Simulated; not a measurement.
# CH₄FGeNS: single points with varied inputs, part 2 of 2

Gaussian basis; the settings change from run to run.

### Step 7. CAM-B3LYP/cc-pVTZ-DK

Set apart from the defaults: D3(BJ) with three-body dispersion, relativity set to scalar, high accuracy, the search for lower states set to off.

in.yaml reads:

```yaml
crystal:
  periodic: [false, false, false]
  atoms:
    - {symbol: N, position_ang: [2.568765, 0.133404, -0.531521]}
    - {symbol: C, position_ang: [1.372836, 0.046183, -0.199384]}
    - {symbol: F, position_ang: [0.971753, -0.299200, 1.048127]}
    - {symbol: S, position_ang: [0.054353, 0.359158, -1.303221]}
    - {symbol: Ge, position_ang: [-1.726047, -0.002957, 0.009495]}
    - {symbol: H, position_ang: [3.197490, -0.083344, 0.238072]}
    - {symbol: H, position_ang: [-2.888562, 0.267650, -0.953124]}
    - {symbol: H, position_ang: [-1.733364, -1.454568, 0.496934]}
    - {symbol: H, position_ang: [-1.728622, 0.987273, 1.177521]}
basis:
  gaussian: {orbitals: cc-pVTZ-DK}
hamiltonian: {xc: {name: CAM-B3LYP}, dispersion: d3bjatm, pseudopotentials: {relativity: scalar}}
accuracy: high
scf: {lower_state_search: off}
output: {forces: true}
```

Started as:

```bash
> dft run in.yaml --threads 4 --pin off --events-out ev --progress --plain --max-ram 10444MiB
```

Standard output, cut to the lines that bear on the results:

```text
Functional definition: CAM-B3LYP
  name "CAM-B3LYP"
  cite "Yanai, Tew & Handy, Chem. Phys. Lett. 393, 51 (2004) doi:10.1016/j.cplett.2004.06.011"
  cite "Iikura, Tsuneda, Yanai & Hirao, J. Chem. Phys. 115, 3540 (2001) doi:10.1063/1.1383587"
  cite "Becke, Phys. Rev. A 38, 3098 (1988) doi:10.1103/PhysRevA.38.3098"
  cite "Lee, Yang & Parr, Phys. Rev. B 37, 785 (1988) doi:10.1103/PhysRevB.37.785"
  cite "Vosko, Wilk & Nusair, Can. J. Phys. 58, 1200 (1980) doi:10.1139/p80-159"
[...]
  # Exact exchange under (alpha + beta erf(omega r))/r, Becke's under what is left of 1/r.
[...]
3884 factors; integrals over basis functions are off by at most 4.6e-9 eV
560 factors; integrals over basis functions are off by at most 2.7e-9 eV
[...]
Atom 0 at     2.568765     0.133404    -0.531521 Å, force    -0.241327    -0.051434     0.188876 eV/Å
Atom 1 at     1.372836     0.046183    -0.199384 Å, force     0.444956     0.033525    -0.128432 eV/Å
Atom 2 at     0.971753    -0.299200     1.048127 Å, force     0.002977    -0.019168     0.068713 eV/Å
Atom 3 at     0.054353     0.359158    -1.303221 Å, force    -0.158383     0.028613    -0.100449 eV/Å
Atom 4 at    -1.726047    -0.002957     0.009495 Å, force    -0.217439    -0.033847     0.123056 eV/Å
Atom 5 at     3.197490    -0.083344     0.238072 Å, force    -0.027878     0.009539    -0.032965 eV/Å
Atom 6 at    -2.888562     0.267650    -0.953124 Å, force     0.183138    -0.043716     0.155850 eV/Å
Atom 7 at    -1.733364    -1.454568     0.496934 Å, force     0.007241     0.242269    -0.080472 eV/Å
Atom 8 at    -1.728622     0.987273     1.177521 Å, force     0.006715    -0.165779    -0.194177 eV/Å
Dipole moment:    -0.360547    -0.089427     0.324604 e Å
Checks for a lower state left out: stability, starts, cluster_reference, orbital_swaps, neighbouring_geometries, increment
```

It took 6.5 s on 4 threads of AMD EPYC 9R45, shared host; peak memory 1.5 GiB.

Largest force 0.464 eV/Å, dipole 2.37 D.

### Step 8. rPW86-PBE/def2-SVPD

This run has D3(BJ) with three-body dispersion, high accuracy.

in.yaml, as its differences from that of step 7:

```diff
@@ -13,6 +13,5 @@
 basis:
-  gaussian: {orbitals: cc-pVTZ-DK}
-hamiltonian: {xc: {name: CAM-B3LYP}, dispersion: d3bjatm, pseudopotentials: {relativity: scalar}}
+  gaussian: {orbitals: def2-SVPD}
+hamiltonian: {xc: {name: rPW86-PBE}, dispersion: d3bjatm}
 accuracy: high
-scf: {lower_state_search: off}
 output: {forces: true}
```

Launched as before.

Standard output, cut to the lines that bear on the results:

```text
Functional definition: rPW86-PBE
  name "rPW86-PBE"
  cite "Murray, Lee & Langreth, J. Chem. Theory Comput. 5, 2754 (2009) doi:10.1021/ct900365q"
  cite "Perdew, Burke & Ernzerhof, Phys. Rev. Lett. 77, 3865 (1996) doi:10.1103/PhysRevLett.77.3865"
  parent pbe
[...]
3235 factors; integrals over basis functions are off by at most 4.7e-9 eV
[...]
mean field -72690.12030221 eV, -2671.3126499732 hartree, gradient 4.1e-8 eV, S^2 0.000000; 0 other end points of the search recorded, 0 dependent functions left out
[...]
reference -72690.12031811 eV, -2671.3126505573 hartree; 37, 37 occupied and 123, 123 virtual orbitals, 3235 factors
Total energy: -72690.33478024 eV, -2671.3205318953 hartree
Atom 0 at     2.568765     0.133404    -0.531521 Å, force     1.094242     0.144181    -0.535381 eV/Å
Atom 1 at     1.372836     0.046183    -0.199384 Å, force    -0.428329     0.123237    -0.436765 eV/Å
Atom 2 at     0.971753    -0.299200     1.048127 Å, force    -0.377532    -0.333279     1.203555 eV/Å
Atom 3 at     0.054353     0.359158    -1.303221 Å, force    -0.076985     0.219328    -0.783038 eV/Å
Atom 4 at    -1.726047    -0.002957     0.009495 Å, force    -0.396529    -0.056416     0.206014 eV/Å
Atom 5 at     3.197490    -0.083344     0.238072 Å, force     0.364203    -0.063200     0.222741 eV/Å
Atom 6 at    -2.888562     0.267650    -0.953124 Å, force    -0.172773     0.037701    -0.133726 eV/Å
Atom 7 at    -1.733364    -1.454568     0.496934 Å, force    -0.003629    -0.217111     0.077730 eV/Å
Atom 8 at    -1.728622     0.987273     1.177521 Å, force    -0.002668     0.145558     0.178870 eV/Å
Dipole moment:    -0.352835    -0.082933     0.301245 e Å
```

It took 4.8 s on 4 threads of AMD EPYC 9R45, shared host; peak memory 0.83 GiB.

Largest force 1.305 eV/Å, dipole 2.26 D.

### Step 9. B2PLYP/def2-mTZVPP

in.yaml, as its differences from that of step 8:

```diff
@@ -13,5 +13,4 @@
 basis:
-  gaussian: {orbitals: def2-SVPD}
-hamiltonian: {xc: {name: rPW86-PBE}, dispersion: d3bjatm}
-accuracy: high
+  gaussian: {orbitals: def2-mTZVPP}
+hamiltonian: {xc: {name: B2PLYP}}
 output: {forces: true}
```

The command is unchanged.

Standard output, cut to the lines that bear on the results:

```text
Functional definition: B2PLYP
  name "B2PLYP"
  cite "Grimme, J. Chem. Phys. 124, 034108 (2006) doi:10.1063/1.2148954"
  cite "Becke, Phys. Rev. A 38, 3098 (1988) doi:10.1103/PhysRevA.38.3098"
  cite "Lee, Yang & Parr, Phys. Rev. B 37, 785 (1988) doi:10.1103/PhysRevB.37.785"
[...]
1377 factors; integrals over basis functions are off by at most 9.7e-4 eV
[...]
mean field -72638.40487070 eV, -2669.4121429189 hartree, gradient 2.8e-6 eV, S^2 0.000000; 0 other end points of the search recorded, 0 dependent functions left out
17 core orbitals not correlated: weight in the atoms' cores, before any rotation towards them, 1.000 or more for the frozen orbitals, at most 0.000 for the correlated occupied ones
reference -72638.40502025 eV, -2669.4121484150 hartree; 20, 20 occupied and 113, 113 virtual orbitals, 1377 factors
second order -30.00333059 eV of doubles, -0.00000000 eV of singles
[...]
Total energy: -72646.50591951 eV, -2669.7098509718 hartree
Atom 0 at     2.568765     0.133404    -0.531521 Å, force     0.493111     0.032647    -0.124945 eV/Å
Atom 1 at     1.372836     0.046183    -0.199384 Å, force     0.104442     0.047437    -0.172999 eV/Å
Atom 2 at     0.971753    -0.299200     1.048127 Å, force    -0.198032    -0.161748     0.584307 eV/Å
Atom 3 at     0.054353     0.359158    -1.303221 Å, force    -0.179890     0.127723    -0.454371 eV/Å
Atom 4 at    -1.726047    -0.002957     0.009495 Å, force    -0.350195    -0.060939     0.221388 eV/Å
Atom 5 at     3.197490    -0.083344     0.238072 Å, force     0.037540    -0.002843     0.010655 eV/Å
Atom 6 at    -2.888562     0.267650    -0.953124 Å, force     0.106598    -0.026785     0.095681 eV/Å
Atom 7 at    -1.733364    -1.454568     0.496934 Å, force    -0.006668     0.149934    -0.044284 eV/Å
Atom 8 at    -1.728622     0.987273     1.177521 Å, force    -0.006906    -0.105427    -0.115433 eV/Å
Dipole moment:    -0.384182    -0.088433     0.321225 e Å
```

It took 2.5 s on 4 threads of AMD EPYC 9R45, shared host; peak memory 0.55 GiB.

Largest force 0.638 eV/Å, dipole 2.44 D.

### Step 10. B2PLYP/cc-pVTZ

Set apart from the defaults: atoms shaken by 0.03 Å, density fitting with cc-pVTZ-jkfit.

in.yaml reads:

```yaml
crystal:
  periodic: [false, false, false]
  atoms:
    - {symbol: N, position_ang: [2.611145, 0.127480, -0.504045]}
    - {symbol: C, position_ang: [1.382402, 0.090104, -0.161515]}
    - {symbol: F, position_ang: [0.975189, -0.265726, 1.008852]}
    - {symbol: S, position_ang: [0.120467, 0.377364, -1.284819]}
    - {symbol: Ge, position_ang: [-1.710208, -0.036105, 0.000338]}
    - {symbol: H, position_ang: [3.208128, -0.091861, 0.220611]}
    - {symbol: H, position_ang: [-2.868853, 0.290253, -0.950587]}
    - {symbol: H, position_ang: [-1.747342, -1.452783, 0.487772]}
    - {symbol: H, position_ang: [-1.772241, 1.015364, 1.152836]}
basis:
  gaussian: {orbitals: cc-pVTZ, fitting: {mean_field: cc-pVTZ-jkfit}}
hamiltonian: {xc: {name: B2PLYP}}
```

Same command.

Standard output, cut to the lines that bear on the results:

```text
Functional definition: B2PLYP
  name "B2PLYP"
  cite "Grimme, J. Chem. Phys. 124, 034108 (2006) doi:10.1063/1.2148954"
  cite "Becke, Phys. Rev. A 38, 3098 (1988) doi:10.1103/PhysRevA.38.3098"
  cite "Lee, Yang & Parr, Phys. Rev. B 37, 785 (1988) doi:10.1103/PhysRevB.37.785"
[...]
685 factors; integrals over basis functions are off by at most 8.3e-1 eV
[...]
mean field -72639.57375079 eV, -2669.4550984699 hartree, gradient 2.4e-6 eV, S^2 0.000000; 0 other end points of the search recorded, 0 dependent functions left out
17 core orbitals not correlated: weight in the atoms' cores, before any rotation towards them, 1.000 or more for the frozen orbitals, at most 0.000 for the correlated occupied ones
reference -72639.57391651 eV, -2669.4551045602 hartree; 20, 20 occupied and 186, 186 virtual orbitals, 685 factors
second order -32.60365820 eV of doubles, -0.00000000 eV of singles
Total energy: -72648.37690423 eV, -2669.7786083918 hartree
```

Run time: 1.2 s. Hardware: 4 threads of AMD EPYC 9R45, shared host; peak memory 0.41 GiB.

### Step 11. All runs side by side

```
               level  charge  multiplicity              geometry  functions  energy (eV)   time
           B97/6-31G      -1             2                shaken         77   -73144.055    3 s
      SVWN5/def2-SVP       0             1               relaxed        112   -72486.078  0.4 s
   BLYP/ANO-RCC-VTZP       0             1  scaled, point charge        223   -73292.898  1.9 s
      BLYP/def2-SVPD       0             1               relaxed        160   -72649.295  1.1 s
 CAM-B3LYP/def2-TZVP       0             1               relaxed        202   -72666.857  1.5 s
CAM-B3LYP/cc-pVTZ-DK       0             1               relaxed        223   -73294.208  6.5 s
 rPW86-PBE/def2-SVPD       0             1               relaxed        160   -72690.335  4.8 s
  B2PLYP/def2-mTZVPP       0             1               relaxed        150   -72646.506  2.5 s
      B2PLYP/cc-pVTZ       0             1                shaken        223   -72648.377  1.2 s
```

### Step 12. Results

The summary covers parts 1 to 2.

| quantity | value |
| --- | --- |
| runs | 9 |
| quickest | SVWN5/def2-SVP, 0.4 s |
| slowest | CAM-B3LYP/cc-pVTZ-DK, 6.5 s |
| spread of total energies, same state and geometry | 808.1 eV |
| dipole, same state and geometry | 2.21 to 2.44 D |

**Reading.** Run time spans a factor of 16, from SVWN5/def2-SVP to CAM-B3LYP/cc-pVTZ-DK. The jobs differ in tasks and options as well as level. Total energies at one charge and spin differ by 808 eV between levels, so only differences within one level mean anything. Some of these runs are scalar-relativistic and others not, which shifts the totals of all-electron atoms past neon by several eV an atom and more; core potentials, where a basis has them, take the core out of the total altogether. At the PBE0-D4/def2-TZVP geometry and in the same state, the sound runs without point charges leave forces up to 1.30 eV/Å (rPW86-PBE/def2-SVPD). At that geometry and state the dipole changes by 10 % between the lowest and highest value.
